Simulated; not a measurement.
# The series with 12 electrons, Mg to Bh⁹⁵⁺

What does a rising nuclear charge do to the levels of a fixed set of electrons? The series is run ion by ion, each ion in its NIST ground configuration.

The numbers are computed with a radial shooting solver on a logarithmic mesh, Libxc functionals (scalar-relativistic Kohn-Sham, r2SCAN, spin-polarised, spherical densities, finite nucleus), except any that are marked as measured or tabulated.

## Step 1: The system

```
electrons     : 12
ions          : Mg, Cl⁵⁺, Ti¹⁰⁺, Co¹⁵⁺, Ge²⁰⁺, Rb²⁵⁺, Mo³⁰⁺, Ag³⁵⁺, Te⁴⁰⁺, La⁴⁵⁺, Sm⁵⁰⁺, Ho⁵⁵⁺, Hf⁶⁰⁺, Ir⁶⁵⁺, Pb⁷⁰⁺, Fr⁷⁵⁺, U⁸⁰⁺, Bk⁸⁵⁺, No⁹⁰⁺, Bh⁹⁵⁺
configuration : NIST ground configuration of each
```

In the logs a row gives level, spin channel, occupation and eigenvalue; Etot, Ekin, Encl (electron-nucleus), Eh (Hartree) and Exc are energies, all in hartree; err is the last residual, it the number of iterations.

## Step 2: Mg, [Ne] 3s2

Settings of this run:

```text
Z 12
configuration [Ne] 3s2
relativity scalar-relativistic
functional r2scan,r2scan
spin polarised
nucleus finite rms 3.057 fm
c 137.035999084
```

What it wrote:

```text
1s      1   1.0000         -46.63268030
2s      1   1.0000          -3.05075177
2p      1   3.0000          -1.76873805
3s      1   1.0000          -0.17706775
1s      2   1.0000         -46.63268030
2s      2   1.0000          -3.05075177
2p      2   3.0000          -1.76873805
3s      2   1.0000          -0.17706775
Etot -200.3707102200415
Ekin 200.61256443459752
Encl -480.52045456226847
Eh 95.97878051527613
Exc -16.441600607646688
err 1.1027578547633559e-06
it 15
```

Highest occupied level: 3s at -4.818 eV.

From the orbitals of this run (lengths in bohr):

```csv
level,occupation,energy (eV),<r>,outermost maximum (interpolated),90 % within,nodes
1s,2,-1268.9,0.1306,0.0851,0.233,0
2s,2,-83.015,0.6941,0.546,1.10,1
2p,6,-48.130,0.6872,0.480,1.17,0
3s,2,-4.818,3.177,2.57,4.89,2
```

Radial density 4πr²ρ:

```csv
r (bohr),4πr²ρ (e/bohr)
0.00477,0.2856
0.00689,0.5650
0.0100,1.108
0.0146,2.101
0.0213,3.788
0.0307,6.291
0.0448,9.534
0.0652,12.46
0.0950,13.27
0.137,11.03
0.200,7.895
0.291,7.982
0.424,10.66
0.613,10.33
0.892,5.800
1.30,1.821
1.89,0.7455
2.76,0.7125
3.98,0.3989
5.80,0.08355
8.45,0.004808
```

## Step 3: Cl⁵⁺, [Ne] 3s2

Settings of this run:

```text
Z 17
configuration [Ne] 3s2 3p0 4s0 3d0
relativity scalar-relativistic
functional r2scan,r2scan
spin polarised
nucleus finite rms 3.3654 fm
c 137.035999084
```

What it wrote:

```text
1s      1   1.0000        -104.89285014
2s      1   1.0000         -12.57714645
2p      1   3.0000         -10.26634934
3s      1   1.0000          -3.29517064
3p      1   0.0000          -2.72901850
4s      1   0.0000          -1.24455121
3d      1   0.0000          -1.92809517
1s      2   1.0000        -104.89285014
2s      2   1.0000         -12.57714645
2p      2   3.0000         -10.26634934
3s      2   1.0000          -3.29517064
3p      2   0.0000          -2.72901850
4s      2   0.0000          -1.24455121
3d      2   0.0000          -1.92809517
Etot -454.337769546543
Ekin 456.5674665555822
Encl -1045.69918792289
Eh 160.74188249789688
Exc -25.94793067713213
err 1.3975771473147648e-06
it 12
```

3s is the highest filled level (-89.666 eV).

## Step 4: Ti¹⁰⁺, [Ne] 3s2

Settings of this run:

```text
Z 22
configuration [Ne] 3s2 3p0 4s0 3d0
relativity scalar-relativistic
functional r2scan,r2scan
spin polarised
nucleus finite rms 3.5921 fm
c 137.035999084
```

What it wrote:

```text
1s      1   1.0000        -188.81254638
2s      1   1.0000         -28.62821350
2p      1   3.0000         -25.19237610
3s      1   1.0000          -9.34028937
3p      1   0.0000          -8.34086167
4s      1   0.0000          -4.20557778
3d      1   0.0000          -6.91259268
1s      2   1.0000        -188.81254638
2s      2   1.0000         -28.62821350
2p      2   3.0000         -25.19237610
3s      2   1.0000          -9.34028937
3p      2   0.0000          -8.34086167
4s      2   0.0000          -4.20557778
3d      2   0.0000          -6.91259268
Etot -815.9621729968921
Ekin 823.4485294986722
Encl -1828.359434019959
Eh 224.3760749768443
Exc -35.42734345244959
err 1.5995560128103003e-06
it 11
```

The top filled level is 3s, -254.16 eV.

## Step 5: Co¹⁵⁺, [Ne] 3s2

Settings of this run:

```text
Z 27
configuration [Ne] 3s2 3p0 4s0 3d0
relativity scalar-relativistic
functional r2scan,r2scan
spin polarised
nucleus finite rms 3.7875 fm
c 137.035999084
```

What it wrote:

```text
1s      1   1.0000        -298.64594602
2s      1   1.0000         -51.18532701
2p      1   3.0000         -46.47267593
3s      1   1.0000         -18.25340946
3p      1   0.0000         -16.78667164
4s      1   0.0000          -8.77651071
3d      1   0.0000         -14.73593074
1s      2   1.0000        -298.64594602
2s      2   1.0000         -51.18532701
2p      2   3.0000         -46.47267593
3s      2   1.0000         -18.25340946
3p      2   0.0000         -16.78667164
4s      2   0.0000          -8.77651071
3d      2   0.0000         -14.73593074
Etot -1286.4401008424525
Ekin 1304.8986493024654
Encl -2834.558133798183
Eh 288.1946601214963
Exc -44.975276468231286
err 9.34999755127208e-07
it 11
```

The top filled level is 3s, -496.70 eV.

## Step 6: Ge²⁰⁺, [Ne] 3s2

Settings of this run:

```text
Z 32
configuration [Ne] 3s2 3p0 4s0 3d0
relativity scalar-relativistic
functional r2scan,r2scan
spin polarised
nucleus finite rms 4.0742 fm
c 137.035999084
```

What it wrote:

```text
1s      1   1.0000        -434.86112363
2s      1   1.0000         -80.36771813
2p      1   3.0000         -74.14030572
3s      1   1.0000         -30.06424129
3p      1   0.0000         -28.06970596
4s      1   0.0000         -14.96360853
3d      1   0.0000         -25.36862740
1s      2   1.0000        -434.86112363
2s      2   1.0000         -80.36771813
2p      2   3.0000         -74.14030572
3s      2   1.0000         -30.06424129
3p      2   0.0000         -28.06970596
4s      2   0.0000         -14.96360853
3d      2   0.0000         -25.36862740
Etot -1867.5409756437825
Ekin 1905.9854997850541
Encl -4071.4407499789195
Eh 352.5467589208074
Exc -54.63248437072488
err 6.096124690533511e-07
it 11
```

Highest occupied level: 3s at -818.09 eV.

## Step 7: Rb²⁵⁺, [Ne] 3s2

Settings of this run:

```text
Z 37
configuration [Ne] 3s2 3p0 4s0 3d0
relativity scalar-relativistic
functional r2scan,r2scan
spin polarised
nucleus finite rms 4.2036 fm
c 137.035999084
```

What it wrote:

```text
1s      1   1.0000        -598.07245904
2s      1   1.0000        -116.34915489
2p      1   3.0000        -108.25574307
3s      1   1.0000         -44.82672414
3p      1   0.0000         -42.21156612
4s      1   0.0000         -22.78823553
3d      1   0.0000         -38.80582951
1s      2   1.0000        -598.07245904
2s      2   1.0000        -116.34915489
2p      2   3.0000        -108.25574307
3s      2   1.0000         -44.82672414
3p      2   0.0000         -42.21156612
4s      2   0.0000         -22.78823553
3d      2   0.0000         -38.80582951
Etot -2561.5252179161107
Ekin 2633.2451652196496
Encl -5547.994970659806
Eh 417.6568486926916
Exc -64.43226116864555
err 2.1800235646859143e-07
it 12
```

The top filled level is 3s, -1219.8 eV.

## Step 8: Mo³⁰⁺, [Ne] 3s2

Settings of this run:

```text
Z 42
configuration [Ne] 3s2 3p0 4s0 3d0
relativity scalar-relativistic
functional r2scan,r2scan
spin polarised
nucleus finite rms 4.4091 fm
c 137.035999084
```

What it wrote:

```text
1s      1   1.0000        -789.04258417
2s      1   1.0000        -159.35223029
2p      1   3.0000        -148.89795037
3s      1   1.0000         -62.61281450
3p      1   0.0000         -59.24362496
4s      1   0.0000         -32.28084186
3d      1   0.0000         -55.05172015
1s      2   1.0000        -789.04258417
2s      2   1.0000        -159.35223029
2p      2   3.0000        -148.89795037
3s      2   1.0000         -62.61281450
3p      2   0.0000         -59.24362496
4s      2   0.0000         -32.28084186
3d      2   0.0000         -55.05172015
Etot -3371.164899185626
Ekin 3494.8669165306624
Encl -7275.344985912163
Eh 483.72036613793756
Exc -74.407195942063
err 1.07801096963407e-06
it 12
```

The top filled level is 3s, -1703.8 eV.

## Step 9: Ag³⁵⁺, [Ne] 3s2

Settings of this run:

```text
Z 47
configuration [Ne] 3s2 3p0 4s0 3d0
relativity scalar-relativistic
functional r2scan,r2scan
spin polarised
nucleus finite rms 4.5454 fm
c 137.035999084
```

What it wrote:

```text
1s      1   1.0000       -1008.70139792
2s      1   1.0000        -209.65217906
2p      1   3.0000        -196.16227267
3s      1   1.0000         -83.51250194
3p      1   0.0000         -79.20506331
4s      1   0.0000         -43.48015089
3d      1   0.0000         -74.11529980
1s      2   1.0000       -1008.70139792
2s      2   1.0000        -209.65217906
2p      2   3.0000        -196.16227267
3s      2   1.0000         -83.51250194
3p      2   0.0000         -79.20506331
4s      2   0.0000         -43.48015089
3d      2   0.0000         -74.11529980
Etot -4299.803099530021
Ekin 4501.010219723037
Encl -9267.15215929687
Eh 550.9305176540522
Exc -84.59167761024095
err 3.3782757378746036e-07
it 12
```

3s is the highest filled level (-2272.5 eV).

## Step 10: Te⁴⁰⁺, [Ne] 3s2

Settings of this run:

```text
Z 52
configuration [Ne] 3s2 3p0 4s0 3d0
relativity scalar-relativistic
functional r2scan,r2scan
spin polarised
nucleus finite rms 4.7423 fm
c 137.035999084
```

What it wrote:

```text
1s      1   1.0000       -1258.16381516
2s      1   1.0000        -267.58320988
2p      1   3.0000        -250.16000953
3s      1   1.0000        -107.63535979
3p      1   0.0000        -102.14237897
4s      1   0.0000         -56.43351135
3d      1   0.0000         -96.00895230
1s      2   1.0000       -1258.16381516
2s      2   1.0000        -267.58320988
2p      2   3.0000        -250.16000953
3s      2   1.0000        -107.63535979
3p      2   0.0000        -102.14237897
4s      2   0.0000         -56.43351135
3d      2   0.0000         -96.00895230
Etot -5351.412698258345
Ekin 5664.152432287178
Encl -11540.030734207057
Eh 619.4886679589188
Exc -95.02306429738465
err 2.567526738618821e-06
it 10
```

3s is the highest filled level (-2928.9 eV).

## Step 11: La⁴⁵⁺, [Ne] 3s2

Settings of this run:

```text
Z 57
configuration [Ne] 3s2 3p0 4s0 3d0
relativity scalar-relativistic
functional r2scan,r2scan
spin polarised
nucleus finite rms 4.855 fm
c 137.035999084
```

What it wrote:

```text
1s      1   1.0000       -1538.76984270
2s      1   1.0000        -333.54934920
2p      1   3.0000        -311.01842774
3s      1   1.0000        -135.11356232
3p      1   0.0000        -128.10932968
4s      1   0.0000         -71.19797812
3d      1   0.0000        -120.74783915
1s      2   1.0000       -1538.76984270
2s      2   1.0000        -333.54934920
2p      2   3.0000        -311.01842774
3s      2   1.0000        -135.11356232
3p      2   0.0000        -128.10932968
4s      2   0.0000         -71.19797812
3d      2   0.0000        -120.74783915
Etot -6530.712465766141
Ekin 6999.703839320673
Encl -14114.285978696258
Eh 689.6129760502381
Exc -105.74330244079343
err 5.27709702059749e-06
it 10
```

3s is the highest filled level (-3676.6 eV).

[end of part 1 of 2]

Cost: 20 timed runs behind this took 0.08 to 0.11 s of wall time each (median 0.09 s), on one thread (processor not recorded).
